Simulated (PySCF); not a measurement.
**C₂H₆Cl₄Si₂: NMR shifts**

Aim: predict the NMR shifts of C₂H₆Cl₄Si₂ (`C[Si](Cl)(Cl)[Si](C)(Cl)Cl`).

Programs: PySCF 2.14.0, with density-fitted response routines of our own. Each step states its level of theory. These are calculated values for one molecule in the gas phase, unless marked as measured. Atoms count from 0, in the outputs and in this text.

### 1 Starting geometry

14 atoms, charge 0, multiplicity 1; geometry from: GFN2-xTB.

Bonds of the start (Å): C0–Si1 1.91, Si1–Cl2 2.03, Si1–Cl3 2.03, Si1–Si4 2.33, Si4–C5 1.91, Si4–Cl6 2.03, Si4–Cl7 2.03, C0–H8 1.09, C0–H9 1.09, C0–H10 1.09, C5–H11 1.09, C5–H12 1.09, C5–H13 1.09.

### 2 Nuclear shieldings: PBE0/pcSseg-1

What the job is given:

```
{"job": {"kind": "nmr", "xc": "PBE0", "basis": "pcSseg-1"}, "charge": 0, "multiplicity": 1}
C      2.561538    -0.198879     0.404821
Si     0.985953     0.143183    -0.610949
Cl     0.993176    -1.096927    -2.221848
Cl     1.098481     2.045623    -1.318041
Si    -0.985354    -0.142533     0.606857
C     -2.562207     0.197834    -0.407372
Cl    -0.993164     1.099991     2.215479
Cl    -1.094017    -2.044694     1.315469
H      2.625577     0.465810     1.262194
H      3.461228    -0.056083    -0.190337
H      2.572127    -1.219531     0.777658
H     -2.626869    -0.465363    -1.265701
H     -2.576557     1.218670    -0.779428
H     -3.460591     0.052426     0.189030
```

Level: GIAO PBE0/pcSseg-1 NMR shielding, non-relativistic, gas phase.

Predict these results of the whole session: ¹³C shifts against TMS (PBE0/pcSseg-1, means over atoms taken as alike); ¹H shifts against TMS (PBE0/pcSseg-1, means over atoms taken as alike); ²⁹Si shifts against TMS (PBE0/pcSseg-1, means over atoms taken as alike); ³⁵Cl shifts against HCl (PBE0/pcSseg-1, means over atoms taken as alike).

As calculated:

```
                                                                quantity                 value
 ¹³C shifts against TMS (PBE0/pcSseg-1, means over atoms taken as alike)               9.1 ppm
  ¹H shifts against TMS (PBE0/pcSseg-1, means over atoms taken as alike)              0.82 ppm
²⁹Si shifts against TMS (PBE0/pcSseg-1, means over atoms taken as alike)              27.2 ppm
³⁵Cl shifts against HCl (PBE0/pcSseg-1, means over atoms taken as alike)                66 ppm
                                measured, and computed on the same scale  Si1 δ 17.6, 27.2 ppm
```

In words: At PBE0/pcSseg-1: The widest tensor belongs to Cl2, Cl3, Cl6, Cl7: span 201 ppm, with a paramagnetic part of -265 ppm. The one measured ²⁹Si shift is missed by +9.6 ppm (computed less measured, unscaled). Vibration, temperature and solvent are missing from the calculation, and it holds one conformer, so part of the miss against the measured shifts is not the functional's.

**Sources of the measured values.**

From U. Herzog, Habilitationsschrift, TU Bergakademie Freiberg, 2002/2003, for a solution: ²⁹Si shift of Si1, Si4 against TMS 17.6 ppm.

Run time: the PBE0/pcSseg-1 NMR shielding run behind this (14 atoms in its input) took 38 s (wall time) on one thread (processor not recorded).
